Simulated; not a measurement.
# EuNiGe3 (I4mm): the equilibrium volume, part 3 of 4

At what volume is EuNiGe3 (I4mm) free of pressure?

DFT r²SCAN, scalar-relativistic, plane waves, PAW (the target; the first runs use scalar-relativistic PBE). Earlier steps stand in the parts before.

**4. Next volume: 18.557 Å³/atom, shape and atoms relaxed**

Input file input.yaml:

```yaml
crystal:
  lattice:
    - [-2.1709813496, 2.1709813496, 4.9215858218]
    - [2.1709813496, -2.1709813496, 4.9215858218]
    - [2.1709813496, 2.1709813496, -4.9215858218]
  atoms:
    - { symbol: Eu, position: [0.0027465979, 0.0027465979, 0.0], spin: 7.44 }
    - { symbol: Ge, position: [0.2476312095, 0.7476312095, 0.5] }
    - { symbol: Ge, position: [0.7476312095, 0.2476312095, 0.5] }
    - { symbol: Ge, position: [0.5820595636, 0.5820595636, 0.0] }
    - { symbol: Ni, position: [0.3454324197, 0.3454324197, 0.0], spin: 0.05 }
basis:
  ecutwfc: 500
  ecutrho_ratio: 4
kpoints:
  mp_grid: { grid: [10, 10, 10] }
hamiltonian:
  xc: r2scan
scf:
  occupations: { method: gaussian, width: 0.05 }
output:
  forces: true
  stress: true
  eigenvalues: true
  populations: true
magnetization:
  spin_polarized: true
relax:
  f_tol: 0.01
  max_steps: 40
  cell: { stress_tol: 0.1, fix: [volume] }
```

Run with:

```sh
dft run input.yaml --threads 4 --pin off --max-ram 7168MiB --backend cpu --events-out ev --progress --plain --runs-dir out
```

The log of the run:

```text
Warning: where an SCF of this run starts from atoms to list the orders of its open shells, Eu (site 0, from 0) starts with 6.32 μB on its 4f shell and 0.68 μB on its 5d shell, in the place of the 7.44 μB that the deck gives it: its open shells can hold no more by Hund's first rule. To start from spheres of the given moment, type scf.initial_density.shell_occupations: []
Warning: RAYON_NUM_THREADS=4 ignored (pool sized by the plan → 4); use --threads N
Eu: projections on atomic orbitals take those of the free atom [Kr 4d10] 4f7 5s2 5p6 5d0 6s2, of charge +0.00 (hamiltonian.pseudopotentials.projection_atoms); the dataset's partial waves leave at most 1.0e-3 of an orbital's norm unspanned inside its sphere
Engine: dft, aarch64-unknown-linux-gnu
Pseudopotentials: kind: paw
Pseudopotential: Eu, paw, valence charge 17, recommended cutoff 500 eV (meta_gga), Eu.paw
Pseudopotential: Ge, paw, valence charge 14, recommended cutoff 500 eV (meta_gga), Ge.paw
Pseudopotential: Ni, paw, valence charge 18, recommended cutoff 500 eV (meta_gga), Ni.paw
Functional definition: r2SCAN
  parameter k0 = 0.174
  parameter k1 = 0.065
  parameter a1 = 4.9479
  exchange = r2scan_x(k0 = k0, k1 = k1, a1 = a1)
  correlation = r2scan_c
Crystal: 5 atoms, lattice volume = 92.785 Å³
Basis set: ecut = 500 eV, 2377 PW (Γ), exchange–correlation on 180×180×180 points (64 copies of the dense FFT grid, shifted against one another)
Bands: 51, of which v1, the nominal top of the filled ones, is band 39 counted from 1 (38 counted from 0)
Symmetry: 8 space group operations
Space group: I4mm (ITA 107), of the structure as read, at distance tolerance 4.5e-5 Å
Magnetic group: BNS 107.227 (UNI 887), of the structure as read, at distance tolerance 4.5e-5 Å
k-points: 102 of 1000 (time reversal used)
Non-local potential: Eu, projectors of the file, l = 0: 3, l = 1: 2, l = 2: 2, l = 3: 3
Non-local potential: Ge, projectors of the file, l = 0: 2, l = 1: 2, l = 2: 3, l = 3: 1
Non-local potential: Ni, projectors of the file, l = 0: 3, l = 1: 2, l = 2: 3, l = 3: 1
PAW form: soft (Blöchl's): semilocal exchange-correlation on the pseudo side does not see the compensation charge
PAW frozen core: Eu, regenerated for the run's functional (the file was generated under x = pbe(κ = 0.804, μ = 0.2195149727645171), c = pbe(β = 0.06672455060314922))
PAW frozen core: Ge, regenerated for the run's functional (the file was generated under x = pbe(κ = 0.804, μ = 0.2195149727645171), c = pbe(β = 0.06672455060314922))
PAW frozen core: Ni, regenerated for the run's functional (the file was generated under x = pbe(κ = 0.804, μ = 0.2195149727645171), c = pbe(β = 0.06672455060314922))
PAW one-centre angular grid: Eu, 2702 points (default); XC on 160 Gauss nodes
PAW one-centre angular grid: Ge, 590 points (default); XC on 160 Gauss nodes
PAW one-centre angular grid: Ni, 590 points (default); XC on 160 Gauss nodes
Initial density: superposition of atomic densities (chi_scale 0.1, normalization cell)
Starting moments: Σ|m| = 7.49 μB on 2 of 5 sites
Initial wavefunctions: pseudopotential atomic-orbital guess
Functional: x = r2scan, c = r2scan; τ floored in thin density (d = 2e-4 eV/Å³)
iter 1 solved again at ethr=1.79e-3 eV; its pass at ethr=3.10e-3 eV (dr2=1.38e0 eV) is discarded
SCF iter   1: F=—  HF=-27534.453506 eV  |F-HF|=—  |Δ(HF+E_count)|=         —  Δρ=3.11e-2 (↑3.11e-2 ↓2.68e-2)  dr2=2.03e0  dr2_τ=1.11e-2  dr2_m=3.39e-1  M=6.638 μB ∫|m|=6.838 μB  β_m=1.00  ethr=1.79e-3  ⟨swp⟩=3.0  Hψ=54769  notcnv=0
Mixer restart at iter 1: flushing history
preconditioner: auto → Kerker (q_TF=auto, 2.645 Å⁻¹)  [metal: Δε(μ)=0.005 eV  Ē_g=18.729 eV  σ=0.050 eV  W_gap=0.06  n_scr=32 (ndim 8)  ℏωp=31.6 eV  f_vac=0.000  D(μ)=4.12/eV (n_scr^D=32)]
spin=Collinear: Kerker preconditioning applied to the charge; magnetization (m = ρ↑ − ρ↓) channel mixes plain (no charge-response kernel on spin).
SCF iter   2: F=—  HF=-27535.210752 eV  |F-HF|=—  |Δ(HF+E_count)|=   7.57e-1  Δρ=1.29e-2 (↑1.29e-2 ↓1.23e-2)  dr2=9.30e-1  dr2_τ=4.88e-3  dr2_m=2.35e-3  M=6.549 μB ∫|m|=6.856 μB  β_m=1.00  ethr=1.79e-3  ⟨swp⟩=3.0  Hψ=20677  notcnv=0  defer=665  κ⁻¹=1.0e0(r=1)
SCF iter   3: F=—  HF=-27536.050645 eV  |F-HF|=—  |Δ(HF+E_count)|=   8.40e-1  Δρ=1.42e-2 (↑1.34e-2 ↓1.42e-2)  dr2=1.16e0  dr2_τ=1.12e-3  dr2_m=6.39e-4  M=6.555 μB ∫|m|=6.892 μB  β_m=1.00  ethr=1.21e-3  ⟨swp⟩=2.1  Hψ=13905  notcnv=0  defer=678  κ⁻¹=1.8e-1(r=2)
SCF iter   4: F=—  HF=-27536.400597 eV  |F-HF|=—  |Δ(HF+E_count)|=   3.50e-1  Δρ=1.25e-2 (↑1.15e-2 ↓1.25e-2)  dr2=9.42e-1  dr2_τ=9.47e-4  dr2_m=1.30e-3  M=6.571 μB ∫|m|=6.915 μB  β_m=1.00  ethr=1.21e-3  ⟨swp⟩=2.0  Hψ=12234  notcnv=0  defer=680  κ⁻¹=1.5e-2(r=3)
SCF iter   5: F=—  HF=-27536.520293 eV  |F-HF|=—  |Δ(HF+E_count)|=   1.20e-1  Δρ=6.34e-3 (↑6.34e-3 ↓5.68e-3)  dr2=9.47e-2  dr2_τ=3.79e-4  dr2_m=8.75e-4  M=6.725 μB ∫|m|=7.051 μB  β_m=1.00  ethr=1.21e-3  ⟨swp⟩=3.0  Hψ=19583  notcnv=0  defer=735  κ⁻¹=3.4e-4(r=4)
SCF iter   6: F=—  HF=-27536.749255 eV  |F-HF|=—  |Δ(HF+E_count)|=         —  Δρ=4.81e-3 (↑4.81e-3 ↓3.62e-3)  dr2=5.10e-2  dr2_τ=3.44e-4  dr2_m=5.11e-4  M=6.763 μB ∫|m|=7.063 μB  β_m=1.00  ethr=1.23e-4  ⟨swp⟩=2.2  Hψ=21635  notcnv=0  defer=744
Mixer restart at iter 6: flushing history
SCF iter   7: F=—  HF=-27536.796613 eV  |F-HF|=—  |Δ(HF+E_count)|=   4.74e-2  Δρ=4.17e-3 (↑4.17e-3 ↓4.01e-3)  dr2=4.76e-2  dr2_τ=2.34e-4  dr2_m=1.55e-5  M=6.769 μB ∫|m|=7.068 μB  β_m=1.00  ethr=6.62e-5  ⟨swp⟩=2.0  Hψ=12154  notcnv=0  defer=744  κ⁻¹=1.0e0(r=1)
SCF iter   8: F=—  HF=-27536.828264 eV  |F-HF|=—  |Δ(HF+E_count)|=   3.17e-2  Δρ=3.52e-3 (↑3.52e-3 ↓3.35e-3)  dr2=3.85e-2  dr2_τ=1.78e-4  dr2_m=1.94e-5  M=6.776 μB ∫|m|=7.072 μB  β_m=1.00  ethr=6.19e-5  ⟨swp⟩=2.0  Hψ=12247  notcnv=0  defer=744  κ⁻¹=1.5e-1(r=2)
SCF iter   9: F=—  HF=-27536.881275 eV  |F-HF|=—  |Δ(HF+E_count)|=   5.30e-2  Δρ=1.32e-3 (↑1.17e-3 ↓1.32e-3)  dr2=1.20e-2  dr2_τ=3.43e-5  dr2_m=3.53e-5  M=6.804 μB ∫|m|=7.082 μB  β_m=1.00  ethr=5.00e-5  ⟨swp⟩=3.0  Hψ=20858  notcnv=0  defer=744  κ⁻¹=4.2e-3(r=3)
SCF iter  10: F=—  HF=-27536.879909 eV  |F-HF|=—  |Δ(HF+E_count)|=   1.37e-3  Δρ=9.13e-4 (↑9.13e-4 ↓8.69e-4)  dr2=2.41e-3  dr2_τ=7.28e-6  dr2_m=2.24e-5  M=6.805 μB ∫|m|=7.076 μB  β_m=1.00  ethr=1.56e-5  ⟨swp⟩=2.1  Hψ=16371  notcnv=0  defer=767  κ⁻¹=2.1e-3(r=4)
SCF iter  11: F=—  HF=-27536.879964 eV  |F-HF|=—  |Δ(HF+E_count)|=   5.58e-5  Δρ=8.15e-4 (↑8.15e-4 ↓7.97e-4)  dr2=2.02e-3  dr2_τ=3.39e-6  dr2_m=1.87e-6  M=6.804 μB ∫|m|=7.074 μB  β_m=1.00  ethr=3.13e-6  ⟨swp⟩=1.6  Hψ=13320  notcnv=0  defer=800  κ⁻¹=4.6e-4(r=5)
SCF iter  12: F=—  HF=-27536.879964 eV  |F-HF|=—  |Δ(HF+E_count)|=   5.33e-7  Δρ=3.39e-4 (↑3.39e-4 ↓2.99e-4)  dr2=2.10e-4  dr2_τ=1.02e-6  dr2_m=3.46e-6  M=6.797 μB ∫|m|=7.071 μB  β_m=1.00  ethr=2.62e-6  ⟨swp⟩=2.0  Hψ=12796  notcnv=0  defer=875  κ⁻¹=2.1e-4(r=6)
SCF iter  13: F=—  HF=-27536.880055 eV  |F-HF|=—  |Δ(HF+E_count)|=   9.09e-5  Δρ=2.69e-4 (↑2.69e-4 ↓2.26e-4)  dr2=1.35e-4  dr2_τ=3.78e-7  dr2_m=7.64e-7  M=6.797 μB ∫|m|=7.070 μB  β_m=1.00  ethr=2.73e-7  ⟨swp⟩=1.3  Hψ=10905  notcnv=0  defer=875  κ⁻¹=1.9e-4(r=7)
SCF iter  14: F=—  HF=-27536.880174 eV  |F-HF|=—  |Δ(HF+E_count)|=   1.19e-4  Δρ=1.40e-4 (↑1.39e-4 ↓1.40e-4)  dr2=5.97e-5  dr2_τ=8.34e-8  dr2_m=7.89e-7  M=6.796 μB ∫|m|=7.069 μB  β_m=1.00  ethr=1.76e-7  ⟨swp⟩=2.0  Hψ=16206  notcnv=0  defer=929  κ⁻¹=3.9e-5(r=8)
SCF iter  15: F=—  HF=-27536.880184 eV  |F-HF|=—  |Δ(HF+E_count)|=   9.74e-6  Δρ=8.63e-5 (↑8.63e-5 ↓8.00e-5)  dr2=1.80e-5  dr2_τ=2.00e-8  dr2_m=2.12e-7  M=6.795 μB ∫|m|=7.069 μB  β_m=1.00  ethr=7.75e-8  ⟨swp⟩=2.0  Hψ=15674  notcnv=0  defer=930  κ⁻¹=3.3e-5(r=8)
SCF iter  16: F=—  HF=-27536.880186 eV  |F-HF|=—  |Δ(HF+E_count)|=   2.22e-6  Δρ=3.59e-5 (↑3.59e-5 ↓3.30e-5)  dr2=5.14e-6  dr2_τ=1.19e-8  dr2_m=1.33e-8  M=6.794 μB ∫|m|=7.069 μB  β_m=1.00  ethr=2.34e-8  ⟨swp⟩=2.0  Hψ=17391  notcnv=0  defer=930  κ⁻¹=1.6e-5(r=8)
SCF iter  17: F=—  HF=-27536.880191 eV  |F-HF|=—  |Δ(HF+E_count)|=   5.41e-6  Δρ=8.30e-5 (↑8.30e-5 ↓7.26e-5)  dr2=1.51e-5  dr2_τ=1.18e-8  dr2_m=2.19e-7  M=6.794 μB ∫|m|=7.069 μB  β_m=1.00  ethr=6.68e-9  ⟨swp⟩=2.2  Hψ=18321  notcnv=0  defer=930  κ⁻¹=4.1e-6(r=8)
SCF iter  18: F=—  HF=-27536.880191 eV  |F-HF|=—  |Δ(HF+E_count)|=   5.10e-7  Δρ=9.51e-6 (↑9.51e-6 ↓8.44e-6)  dr2=1.82e-7  dr2_τ=1.89e-9  dr2_m=7.47e-9  M=6.794 μB ∫|m|=7.069 μB  β_m=1.00  ethr=6.68e-9  ⟨swp⟩=2.0  Hψ=14706  notcnv=0  defer=930  κ⁻¹=1.8e-5(r=8)
SCF iter  19: F=—  HF=-27536.880191 eV  |F-HF|=—  |Δ(HF+E_count)|=   3.05e-7  Δρ=1.05e-5 (↑1.05e-5 ↓6.86e-6)  dr2=1.92e-7  dr2_τ=1.06e-9  dr2_m=1.02e-8  M=6.794 μB ∫|m|=7.069 μB  β_m=1.00  ethr=2.36e-10  ⟨swp⟩=2.0  Hψ=13484  notcnv=0  defer=930  κ⁻¹=6.9e-6(r=8)
SCF iter  20: F=—  HF=-27536.880191 eV  |F-HF|=—  |Δ(HF+E_count)|=   3.18e-7  Δρ=5.01e-6 (↑5.01e-6 ↓5.01e-6)  dr2=3.55e-8  dr2_τ=1.98e-10  dr2_m=3.96e-9  M=6.795 μB ∫|m|=7.069 μB  β_m=1.00  ethr=2.36e-10  ⟨swp⟩=2.0  Hψ=17864  notcnv=0  defer=930  κ⁻¹=3.0e-5(r=8)
SCF iter  21: F=—  HF=-27536.880191 eV  |F-HF|=—  |Δ(HF+E_count)|=   2.43e-8  Δρ=2.88e-6 (↑2.88e-6 ↓2.76e-6)  dr2=3.11e-8  dr2_τ=3.88e-11  dr2_m=4.35e-11  M=6.794 μB ∫|m|=7.069 μB  β_m=1.00  ethr=4.61e-11  ⟨swp⟩=2.0  Hψ=18255  notcnv=0  defer=930  κ⁻¹=3.7e-6(r=8)
SCF iter  22: F=-27536.880191 eV  HF=-27536.880191 eV  |F-HF|=1.39e-8  |Δ(HF+E_count)|=   2.33e-8  Δρ=4.20e-6 (↑4.20e-6 ↓8.15e-7)  dr2=1.77e-8  dr2_τ=2.86e-11  dr2_m=3.71e-9  M=6.795 μB ∫|m|=7.069 μB  ethr=4.03e-11  ⟨swp⟩=9.1  Hψ=41908  notcnv=0
SCF 1 converged in 22 iterations: F = -27536.880191 eV  dr2 = 1.77e-8
relax step   1: F+E_penalty+E_count = -27536.88019129 eV  Δ(F+E_penalty+E_count) = +0.000e0 eV  max|allowed force component| = 1.341e-2 eV/Å  Δτ_max = 0.0000 Å  P = -0.879 GPa  Ω = 92.785 Å³  fix = [volume]  reactions: volume -0.879 GPa  (22 SCF iters, dr2 threshold 1.00e-7 eV, accepted)
[... 19 lines left out ...]
relax step   2: F+E_penalty+E_count = -27536.88023499 eV  Δ(F+E_penalty+E_count) = -4.371e-5 eV  max|allowed force component| = 7.219e-3 eV/Å  Δτ_max = 0.0034 Å  P = -0.888 GPa  Ω = 92.785 Å³  energy of the carried Pulay correction = +1.736e-17 eV  fix = [volume]  reactions: volume -0.888 GPa  (12 SCF iters, dr2 threshold 1.12e-8 eV, accepted)
[... 21 lines left out ...]
relax step   3: F+E_penalty+E_count = -27536.88023223 eV  Δ(F+E_penalty+E_count) = +2.765e-6 eV  max|allowed force component| = 7.216e-3 eV/Å  Δτ_max = 0.0000 Å  P = -0.888 GPa  Ω = 92.785 Å³  fix = [volume]  reactions: volume -0.888 GPa  stress off target by 2.97e-3 GPa on what of the cell is left free  SCF on the basis re-selected at this cell (its energy is not comparable with the rows above)  (16 SCF iters)
basis re-selected at this cell: Δ(F+E_penalty+E_count) = +2.765e-6 eV, ΔP = +0.000 GPa vs the last step (what re-selecting the basis moved, of the pressure what is left beyond the Pulay correction that the steps carried, after the strain that the cell walked since its last selection, with what the two solves' SCF thresholds leave and, on support functions, any second-order correction that the steps lacked; it is no measure of the basis error at this ecutwfc). This SCF's stress stands 2.97e-3 GPa from its target on what of the cell is left free (relax.cell.stress_tol is 1.00e-1 GPa) and its largest allowed force component is 7.22e-3 eV/Å (relax.f_tol is 1.00e-2 eV/Å): within both
SCF converged after 16 iterations
Stability not checked: this state was not tested for a lower state beside it, because the mixer in use, unlike msr1, does not test its closes by its own steps (another_mixer; see scf.mixing.algorithm and scf.lower_state_search)
Magnetization: 6.7947 μB (41.8973 up, 35.1027 down)
Absolute magnetization: 7.0690 μB (∫|ρ↑−ρ↓|, with the PAW one-centre terms)
Spin contamination: 0.1373 ħ² per cell (⟨S²⟩ above its minimum at these occupations)
Per-site moments (μB) at R_I (Å): [(6.75704498767035, 1.307146938270216), (-0.016824345878400527, 0.9798157490692557), (-0.016824345878400485, 0.9798157490692557), (-0.011882642543283745, 0.9609723912536924), (-0.036924107741336906, 0.9609723912536924)]
Free energy (F): -27536.880232 eV
Harris-Foulkes:  -27536.880232 eV  (|F-HF|=0.00e0)
Internal energy: -27536.876795 eV  (E = F + TS)
E sigma→0 (E₀):  -27536.878514 eV
Entropy (-TS):   -0.003437 eV (-0.687 meV/atom)
Fermi energy:    13.171878 eV
--- Per-component energies (eV) ---
  E_band       = -656.494722
  E_kinetic    = 973.400302
  E_local      = -12634.144078  (includes V_loc(G=0)·N_el)
  E_nonlocal   = 2365.346302
  E_hartree    = 5454.341328
  E_xc         = -460.924521
  E_vxc        = -552.253439  (∫ρ·V_xc dr)
  E_paw        = -14149.630647  (= ΣΔE_a)
  E_vpaw       = -1751.371900  (= ΣTr[D̂ρ^β])
  E_aug_tail   = 0.000271  (compensation charges beyond the density's cutoff)
  E_vtau       = 33.845375  (kinetic-family band-sum trace: ∫τ·v_τ [+ j·A + Jᵃ·Aᵃ] dr)
  E_ewald      = -9081.989129
  E_core_change = -3.276622  (= ΣΔE_core)
  E_smearing   = -0.003437  (= −TS)
  E_closure    = -0.000000  (closes the sum)
  Σ components = -27536.880232   (vs F -27536.880232, Δ=0.00e0)
--- Forces (eV/Å), atoms counted from 1 ---
  atom   1  Eu     0.00000000     0.00000000     0.00402620
  atom   2  Ge    -0.00000000     0.00000000    -0.00721547
  atom   3  Ge     0.00000000    -0.00000000    -0.00721547
  atom   4  Ge     0.00000000    -0.00000000     0.00475076
  atom   5  Ni     0.00000000    -0.00000000     0.00565549
  max |Σ_I F_I| component: 1.51e-6 eV/Å
--- Stress (GPa, compression-positive) ---
       -0.886827       0.000000       0.000000
        0.000000      -0.886827       0.000000
       -0.000000      -0.000000      -0.891280
  P = ⅓ Tr σ = -0.8883 GPa (-8.883 kbar)
--- Band table (eV; the first three rows and the last of 204) ---
  k-point 0 ↑: bands = ["-93.8775", "-52.8272", "-52.8272", "-52.7620", "-29.4928", "-12.1121", "-12.1055", "-12.0806", "-12.0806", "-12.0504", "-11.9967", "-11.9869", "-11.9705", "-11.9644", "-11.9644", "-11.9505", "-11.9129", "-11.9020", "-11.8934", "-11.8934", "-7.7124", "-7.6290", "-7.6290", "0.3705", "5.8373", "6.6217", "8.7717", "8.7717", "8.9908", "10.5883", "10.8986", "10.9734", "11.5579", "11.5579", "12.4066", "12.4066", "12.7437", "12.7437", "12.7516", "12.8087", "12.8181", "13.3865", "13.6978", "13.6978", "14.4492", "16.3791", "17.3815", "17.8944", "17.8944", "18.5348", "18.5675"]
[... 3 lines left out ...]
--- Relaxed structure (2 steps of the walk, 2 accepted, 1 SCFs on fresh bases) ---
  F+E_penalty+E_count = -27536.88023223 eV   max|allowed force component| = 7.216e-3 eV/Å   (the final SCF, on the basis selected at the relaxed cell)
  cell:  # Å, volume = 92.7849 Å³
    - [-2.170724628794258, 2.170724628794258, 4.922749993591576]
    - [2.170724628794258, -2.170724628794258, 4.922749993591576]
    - [2.170724628794258, 2.170724628794258, -4.922749993591576]
  atoms:
    - { symbol: Eu, position: [0.0024030627880170987, 0.0024030627880170987, 2.392284241071899e-35] }
    - { symbol: Ge, position: [0.24764338959567586, 0.7476433895956759, 0.5] }
    - { symbol: Ge, position: [0.7476433895956759, 0.24764338959567586, 0.5] }
    - { symbol: Ge, position: [0.5822149611851517, 0.5822149611851517, 3.034413760207443e-34] }
    - { symbol: Ni, position: [0.34559619703547945, 0.34559619703547945, -3.2640958426600174e-34] }
--- Löwdin populations: 5 sites ---
  site symbol       q [e]    m [muB]
     0     Eu     17.0261     6.9409
     1     Ge     14.1077    -0.0377
     2     Ge     14.1077    -0.0377
     3     Ge     14.0886    -0.0348
     4     Ni     17.4336    -0.0351
  spilling = 0.003068 (of n_electrons = 77.000000)
```

Run time: 5.5 min. Hardware: 4 threads of Arm Neoverse V2, shared host; peak memory 1.4 GiB.

The steps of the relaxation:

```
step  energy from step 1 (meV/atom)  largest force component (eV/Å)  pressure (GPa)  volume (Å³/atom)
   1                            0.0                           0.013           -0.88            18.557
   2                            0.0                           0.007           -0.89            18.557
   3                            0.0                           0.007           -0.89            18.557
```

Step 1 is the start. Step 3 repeats the geometry before it on a plane-wave basis chosen anew for the final cell, which leaves the energy as it was. The run keeps the 8 symmetry operations that it found, so it can't reach a distortion that breaks them.

Read off: volume 18.557 Å³/atom, pressure -0.89 GPa, metallic, spin moments in the atoms' spheres Eu 6.76 μB.

[end of part 3 of 4]
